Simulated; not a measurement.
# BAs+ (quartet): trial inputs and their diagnosis at distance B1–As2 = 3.171 Å

2 inputs are run for BAs+ (quartet) as typed; the log has to tell whether the result can be used and what must change.

The runs use an electronic-structure code, Gaussian basis; the settings change from run to run.

19 further runs of the same task are left out: 14 that didn't finish, 5 set aside as unsound or not needed.

### 1 The geometry

The geometry derives from a PBE0/def2-TZVP stationary point (not a proven minimum). One bond is set to the value named and the two fragments are kept rigid. No spin-orbit coupling is included. The filled d shell of As may be among the frozen orbitals whatever the setting's name suggests; the logs give the count.

2 atoms, charge 1, spin multiplicity 4.

Atoms are counted from 1 here; the program's logs count them from 0.

No contacts short enough for the rule that draws bonds.

### 2 Attempt 1

Contents of in.yaml:

```yaml
crystal:
  periodic: [false, false, false]
  atoms:
    - {symbol: B, position_ang: [0.000000, 0.000000, 0.000000]}
    - {symbol: As, position_ang: [0.000000, 0.000000, 3.171000]}
basis:
  gaussian: {orbitals: pcseg-2}
total_charge: 1
magnetization: {spin_polarized: true, initial_magnetization: 4}
correlation: {method: ccsd, electrons: outside_noble_gas}
```

Launch:

```bash
> dft run in.yaml --threads 1 --pin off --events-out ev --progress --plain --max-ram 2393MiB
```

The log of the run:

```text
Error: a molecule whose nuclei and cores have a total charge of 38 cannot have a net charge of 1 together with 4 unpaired electrons
```

Run time: 0.03 s. Hardware: 1 thread of Arm Neoverse V1, shared host.

What is wrong: The run was refused. The number of unpaired electrons doesn't fit the electron count. To mend it, make charge and initial_magnetization agree.

### 3 Attempt 2

Contents of in.yaml:

```yaml
crystal:
  periodic: [false, false, false]
  atoms:
    - {symbol: B, position_ang: [0.000000, 0.000000, 0.000000]}
    - {symbol: As, position_ang: [0.000000, 0.000000, 5.992239]}
basis:
  gaussian: {orbitals: def2-mTZVP}
total_charge: 1
magnetization: {spin_polarized: false, initial_magnetization: 3}
hamiltonian: {xc: {name: PBE0}}
correlation: {method: bccd_t, electrons: valence}
```

Launched as before.

The log of the run:

```text
Functional definition: PBE0
  name "PBE0"
  cite "Adamo & Barone, J. Chem. Phys. 110, 6158 (1999) doi:10.1063/1.478522"
  cite "Perdew, Burke & Ernzerhof, Phys. Rev. Lett. 77, 3865 (1996) doi:10.1103/PhysRevLett.77.3865"
  parent pbe
  parameter a = 0.25
  parameter kappa = 0.804
  parameter beta = 0.06672455060314922
  exchange = (1 - a)*pbe_x(kappa = kappa, mu = beta*pi^2/3) + a*exact_x
  correlation = pbe_c(beta = beta)
546 factors; integrals over basis functions are off by at most 2.8e-4 eV
mean field evaluation 1: about -61492.8391 eV, gradient 1.1e1 eV
mean field evaluation 2: about -61492.8387 eV, gradient 1.1e1 eV
mean field evaluation 4: about -61493.5746 eV, gradient 4.6e0 eV
mean field evaluation 8: about -61493.5746 eV, gradient 4.6e0 eV
mean field evaluation 16: about -61493.9169 eV, gradient 6.5e-3 eV
mean field evaluation 32: about -61493.8586 eV, gradient 9.0e-3 eV
mean field evaluation 64: about -61493.8796 eV, gradient 1.3e-1 eV
mean field evaluation 96: about -61493.9165 eV, gradient 3.1e-2 eV
mean field evaluation 128: about -61493.9135 eV, gradient 2.5e-1 eV
mean field evaluation 160: about -61493.2731 eV, gradient 6.2e0 eV
mean field evaluation 192: about -61493.8505 eV, gradient 1.2e0 eV
mean field evaluation 224: about -61474.8099 eV, gradient 2.3e1 eV
mean field -61493.91688888 eV, -2259.8597635923 hartree, gradient 5.0e-9 eV, S^2 3.750000; 11 other end points of the search recorded, 0 dependent functions left out
mean field evaluation 256: about -61454.8187 eV, gradient 1.5e0 eV
10 core orbitals not correlated: weight in the atoms' cores, before any rotation towards them, 1.000 or more for the frozen orbitals, at most 0.000 for the correlated occupied ones
reference -61454.01684121 eV, -2258.3934638857 hartree; 10, 7 occupied and 35, 38 virtual orbitals, 546 factors
second order -5.78590664 eV of doubles, -0.47262387 eV of singles
cycle   1  -5.89566196 eV  change   -8.6e-1 eV  update   1.0e-1
cycle   2  -6.40322134 eV  change   -5.1e-1 eV  update   7.0e-2
cycle   3  -6.66416389 eV  change   -2.6e-1 eV  update   5.5e-2
cycle   4  -7.27258983 eV  change   -6.1e-1 eV  update   4.6e-2
cycle   5  -7.17862538 eV  change    9.4e-2 eV  update   2.7e-2
cycle   6  -7.27075385 eV  change   -9.2e-2 eV  update   2.1e-2
cycle   7  -7.29701844 eV  change   -2.6e-2 eV  update   1.7e-2
cycle   8  -7.26701946 eV  change    3.0e-2 eV  update   6.1e-3
cycle   9  -7.26926022 eV  change   -2.2e-3 eV  update   2.6e-3
cycle  10  -7.26666124 eV  change    2.6e-3 eV  update   1.1e-3
cycle  11  -7.26543185 eV  change    1.2e-3 eV  update   3.6e-4
cycle  12  -7.26550114 eV  change   -6.9e-5 eV  update   2.7e-4
cycle  13  -7.26552136 eV  change   -2.0e-5 eV  update   8.1e-5
cycle  14  -7.26549726 eV  change    2.4e-5 eV  update   3.5e-5
cycle  15  -7.26546694 eV  change    3.0e-5 eV  update   1.9e-5
cycle  16  -7.26549748 eV  change   -3.1e-5 eV  update   1.2e-5
cycle  17  -7.26550092 eV  change   -3.4e-6 eV  update   7.3e-6
cycle  18  -7.26548536 eV  change    1.6e-5 eV  update   4.1e-6
cycle  19  -7.26548229 eV  change    3.1e-6 eV  update   1.4e-6
perturbative correction -0.12393347 eV, -0.0045544711 hartree
WARN: these amplitudes may be one of several solutions (largest doubles amplitude 0.15, level shift 9.38 eV)
Total energy: -61461.40625698 eV, -2258.6650199064 hartree
```

Wall time 21 s (1 thread of Arm Neoverse V1, shared host).

Diagnosis: The run converged, which proves nothing about the input. The coordinates are scaled by the bohr-ångström factor. The shortest distance is 5.99 Å, against 3.17 Å in the geometry of step 1. Its energy belongs to another geometry. Cure: restore the coordinates in ångström.

### 4 How the runs ended

| attempt | level | ended | cause | time |
| --- | --- | --- | --- | --- |
| 1 | CCSD on UHF/pcseg-2 | refused | the number of unpaired electrons doesn't fit the electron count | 0.03 s |
| 2 | BCCD(T)/def2-mTZVP | converged | the coordinates are scaled by the bohr-ångström factor | 21 s |

1 refused, 1 converged. The input that converges on a wrong geometry or spin is the dangerous one: no error points at it, so geometry and ⟨S²⟩ have to be checked.
